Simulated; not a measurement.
# Ta: response to strain

Aim: deform Ta (zz strain of -1 %) and compute stress, forces and field gradients with LAPW, PAW and all-electron datasets made for the crystal.

Method: DFT PBEsol, scalar-relativistic.

**1. Starting point**

It takes space group Im-3m (No. 229, cubic). Conventional cell: a = 3.303 Å, b = 3.303 Å, c = 3.303 Å, α = 90.00°, β = 90.00°, γ = 90.00°. Ta (site symmetry m-3m) has 8 Ta at 2.86 Å as nearest neighbours.

As a file:

```
CELL_PARAMETERS angstrom
-1.65128 1.65128 1.65128
1.65128 -1.65128 1.65128
1.65128 1.65128 -1.65128
ATOMIC_POSITIONS crystal
Ta 0.00000 0.00000 0.00000
```

**2. After the deformation**

Space group Im-3m before, I4/mmm after.

**3. All-electron LAPW**

File input.yaml:

```yaml
crystal:
  lattice:
    - [-1.65128, 1.65128, 1.6347672]
    - [1.65128, -1.65128, 1.6347672]
    - [1.65128, 1.65128, -1.6347672]
  atoms:
    - { symbol: Ta, position: [0.0, 0.0, 0.0] }
kpoints:
  mp_grid: { grid: [15, 15, 15] }
  band_path:
    path:
      - [0.0, 0.0, 0.0]
      - [0.0, 0.0, 0.5]
      - [-0.5, 0.5, 0.5]
      - [0.0, 0.0, 0.0]
      - [0.495025, 0.495025, -0.495025]
      - [-0.495025, 0.504975, 0.495025]
      - [-0.5, 0.5, 0.5]
      - [0.0, 0.0, 0.5]
      - [0.25, 0.25, 0.25]
    npoints: 5
scf:
  occupations: { method: fermi_dirac, width: 0.05 }
hamiltonian:
  xc: pbesol
  pseudopotentials: { kind: all_electron, lapw: { basis_error: 0.00025 } }
output:
  forces: true
  stress: true
  eigenvalues: true
```

The run is started by

```bash
$ dft run input.yaml --threads 1 --pin off --max-ram 3072MiB --backend cpu --events-out ev --progress --plain --runs-dir out
```

Standard output (excerpt; [...] marks lines left out):

```text
LAPW: plane waves up to 8.983 Å⁻¹, error target 2.5e-4 eV per atom; small_component_spin mean_spin; Ta in spheres of 1.425 Å, 43 of its electrons in bands, Dirac shells []
[...]
Pseudopotentials: kind: all_electron
Pseudopotential: Ta, LAPW, valence charge 43, Koelling and Harmon's equation, gaussian nucleus
Functional definition: PBEsol
[...]
Crystal: 1 atoms, lattice volume = 17.830 Å³
Basis set: ecut = 307.4236569431497 eV, 225 PW (Γ), exchange–correlation at level 2
Bands: 26, of which v1, the nominal top of the filled ones, is band 22 counted from 1 (21 counted from 0)
Symmetry: 16 space group operations
Space group: I4/mmm (ITA 139), of the structure as read, at distance tolerance 2.6e-5 Å
k-points: 288 of 3375
[...]
SCF iter   1: F=—  HF=-424443.534383 eV  |F-HF|=—  |Δ(HF+E_count)|=         —  Δρ=2.61e-2  dr2=7.86e-2  ethr=1.82e-4  ⟨swp⟩=2.9  Hψ=46402  notcnv=0
[...]
the basis was enlarged: its passes take 996.7 KiB over the memory plan, 1 of 1 planned eigensolver slots
[...]
SCF iter   8: F=-424443.381217 eV  HF=-424443.381217 eV  |F-HF|=2.62e-9  |Δ(HF+E_count)|=   1.87e-8  Δρ=5.98e-6  dr2=2.26e-9  ethr=7.21e-10  ⟨swp⟩=2.0  Hψ=22373  notcnv=0
[...]
NSCF: frozen V_eff on 41 k-points
SCF converged after 8 iterations
Free energy (F): -424443.381217 eV
[...]
E sigma→0 (E₀):  -424443.376232 eV
Entropy (-TS):   -0.009971 eV (-9.971 meV/atom)
Fermi energy:    24.915543 eV
[...]
--- Forces (eV/Å), atoms counted from 1 ---
  atom   1  Ta     0.00000000     0.00000000     0.00000000
[...]
--- Stress (GPa, compression-positive) ---
       -2.574445       0.000000       0.000000
        0.000000      -2.574445      -0.000000
        0.000000      -0.000000      -1.404575
  P = ⅓ Tr σ = -2.1845 GPa (-21.845 kbar)
--- Band table (eV; the first three rows and the last of 288) ---
  k-point 0: bands = ["-369.0085", "-369.0085", "-369.0081", "-190.7947", "-190.7936", "-190.7763", "-190.7763", "-190.7759", "-42.1225", "-8.0492", "-8.0492", "-8.0468", "6.1126", "6.1126", "6.1128", "6.1654", "6.1654", "6.1680", "6.2197", "16.9662", "25.5457", "25.6751", "25.6751", [...]
[...]
```

Run time: 50 s. Hardware: 1 thread of Arm Neoverse V1, shared host; peak memory 0.64 GiB.

Result: pressure -2.18 GPa; no gap.

**4. PAW with frozen cores**

File input.yaml:

```yaml
crystal:
  lattice:
    - [-1.65128, 1.65128, 1.6347672]
    - [1.65128, -1.65128, 1.6347672]
    - [1.65128, 1.65128, -1.6347672]
  atoms:
    - { symbol: Ta, position: [0.0, 0.0, 0.0] }
kpoints:
  mp_grid: { grid: [15, 15, 15] }
scf:
  occupations: { method: fermi_dirac, width: 0.05 }
hamiltonian:
  xc: pbesol
  pseudopotentials: { kind: paw }
output:
  forces: true
  stress: true
  eigenvalues: true
  efg: { contact_densities: true }
```

The run is started by

```bash
$ dft run input.yaml --threads 1 --pin off --max-ram 3072MiB --backend cpu --events-out ev --progress --plain --runs-dir out
```

Standard output (excerpt; [...] marks lines left out):

```text
Ta: output.efg is read without spin–orbit coupling, which moves field gradients at and beside such atoms by some per cent and up to a factor of two; PAW files take it under magnetization.noncollinear and magnetization.spin_orbit
[...]
Pseudopotentials: kind: paw
Pseudopotential: Ta, paw, valence charge 13, recommended cutoff 420 eV (normal)
Functional definition: PBEsol
[...]
Crystal: 1 atoms, lattice volume = 17.830 Å³
Basis set: ecut = 420 eV, 353 PW (Γ), exchange–correlation on 40×40×40 points (8 copies of the dense FFT grid, shifted against one another)
Bands: 11, of which v1, the nominal top of the filled ones, is band 7 counted from 1 (6 counted from 0)
Symmetry: 16 space group operations
Space group: I4/mmm (ITA 139), of the structure as read, at distance tolerance 2.6e-5 Å
k-points: 288 of 3375
[...]
SCF converged after 6 iterations
Free energy (F): -9806.502463 eV
[...]
E sigma→0 (E₀):  -9806.497470 eV
Entropy (-TS):   -0.009985 eV (-9.985 meV/atom)
Fermi energy:    18.686308 eV
[...]
--- Forces (eV/Å), atoms counted from 1 ---
  atom   1  Ta     0.00000000     0.00000000     0.00000000
[...]
--- Stress (GPa, compression-positive) ---
       -2.474686       0.000000       0.000000
        0.000000      -2.474686      -0.000000
        0.000000      -0.000000      -1.306729
  P = ⅓ Tr σ = -2.0854 GPa (-20.854 kbar)
--- PAW observables at the nuclei: V_zz in 10²¹ V/m², potentials from the cell's mean, atoms counted from 1 ---
  atom   1  Ta V_zz =    -0.687712   η = 0.0000   by run symmetry: allowed
            electrostatic potential = -14501.968189 V   contact ρ = 8144254.805399 e/Å³
--- Band table (eV; the first three rows and the last of 288) ---
  k-point 0: bands = ["-48.3290", "-14.2583", "-14.2583", "-14.2558", "10.7381", "19.3217", "19.4513", "19.4513", "22.6219", "22.8016", "33.3034"]
[...]
```

Wall time 4.3 s (1 thread of Arm Neoverse V1, shared host); peak memory 0.37 GiB.

Read from it: pressure -2.09 GPa; no gap; Vzz Ta -0.69 (η = 0.00) (10²¹ V/m²).

**5. All-electron PAW on datasets made for the crystal**

Edit input.yaml of step 4 so:

```diff
@@ -13,3 +13,3 @@
   xc: pbesol
-  pseudopotentials: { kind: paw }
+  pseudopotentials: { kind: all_electron, datasets: crystal }
 output:
```

The run is started by

```bash
$ dft run input.yaml --threads 1 --pin off --max-ram 3072MiB --backend cpu --events-out ev --progress --plain --runs-dir out
```

Standard output (excerpt; [...] marks lines left out):

```text
[...]
Ta: output.efg is read without spin–orbit coupling, which moves field gradients at and beside such atoms by some per cent and up to a factor of two; PAW files take it under magnetization.noncollinear and magnetization.spin_orbit
[...]
Pseudopotentials: kind: all_electron
Pseudopotential: Ta, paw, valence charge 27, recommended cutoff 240 eV (normal), Koelling and Harmon's equation, gaussian nucleus
Functional definition: PBEsol
[...]
Crystal: 1 atoms, lattice volume = 17.830 Å³
Basis set: ecut = 240 eV, 141 PW (Γ), exchange–correlation on 30×30×30 points (8 copies of the dense FFT grid, shifted against one another)
Bands: 11, of which v1, the nominal top of the filled ones, is band 7 counted from 1 (6 counted from 0)
Symmetry: 16 space group operations
Space group: I4/mmm (ITA 139), of the structure as read, at distance tolerance 2.6e-5 Å
k-points: 288 of 3375
[...]
Fermi energy:    24.915563 eV
[...]
  The terms above E_closure are by the made datasets' own strengths, without shells solved beside the bands.
--- Forces (eV/Å), atoms counted from 1 ---
  atom   1  Ta     0.00000000    -0.00000000    -0.00000000
[...]
--- Stress (GPa, compression-positive) ---
       -2.572894       0.000000       0.000000
        0.000000      -2.572894       0.000000
        0.000000      -0.000000      -1.402984
  P = ⅓ Tr σ = -2.1829 GPa (-21.829 kbar)
  It holds what live shells' own plane waves past their cutoff add
--- PAW observables at the nuclei: V_zz in 10²¹ V/m², potentials from the cell's mean, atoms counted from 1 ---
  atom   1  Ta V_zz =    -0.665030   η = 0.0000   by run symmetry: allowed
            electrostatic potential = -14499.120816 V   contact ρ = 8140276.707314 e/Å³
--- Band table (eV; the first three rows and the last of 288) ---
  k-point 0: bands = ["-42.1225", "-8.0492", "-8.0492", "-8.0468", "16.9662", "25.5458", "25.6751", "25.6751", "28.8452"]
[...]
```

Run time: 25 s. Hardware: 1 thread of Arm Neoverse V1, shared host; peak memory 0.66 GiB.

This run gives: pressure -2.18 GPa; no gap; Vzz Ta -0.67 (η = 0.00) (10²¹ V/m²).

**6. Side by side**

Stress (GPa, compression positive):

| method | xx | yy | zz | yz | xz | xy |
| --- | --- | --- | --- | --- | --- | --- |
| LAPW | -2.57 | -2.57 | -1.40 | 0.00 | 0.00 | 0.00 |
| PAW | -2.47 | -2.47 | -1.31 | 0.00 | 0.00 | 0.00 |
| crystal datasets | -2.57 | -2.57 | -1.40 | 0.00 | 0.00 | 0.00 |

| method | pressure (GPa) | Vzz Ta (10²¹ V/m²) | SCF cycles, all passes |
| --- | --- | --- | --- |
| LAPW | -2.18 | – | 8 |
| PAW | -2.09 | -0.69 | 6 |
| crystal datasets | -2.18 | -0.67 | 7 |

**7. Summary of results**

| quantity | value |
| --- | --- |
| pressure | LAPW -2.18, PAW -2.09, crystal datasets -2.18 GPa |
| largest shear or deviatoric stress (LAPW) | 0.78 GPa |

What this shows: The largest part of the stress beyond the pressure is 0.78 GPa in size, in the zz component. No run of the undeformed cell stands beside it, so the pressure holds what the given cell had before the change. PAW: stress within 0.10 GPa of LAPW. Crystal datasets: stress within 0.01 GPa of LAPW. Spin-orbit coupling is left out, though the cell holds Ta; in elements this heavy it can shift bands and gaps by tenths of an eV.
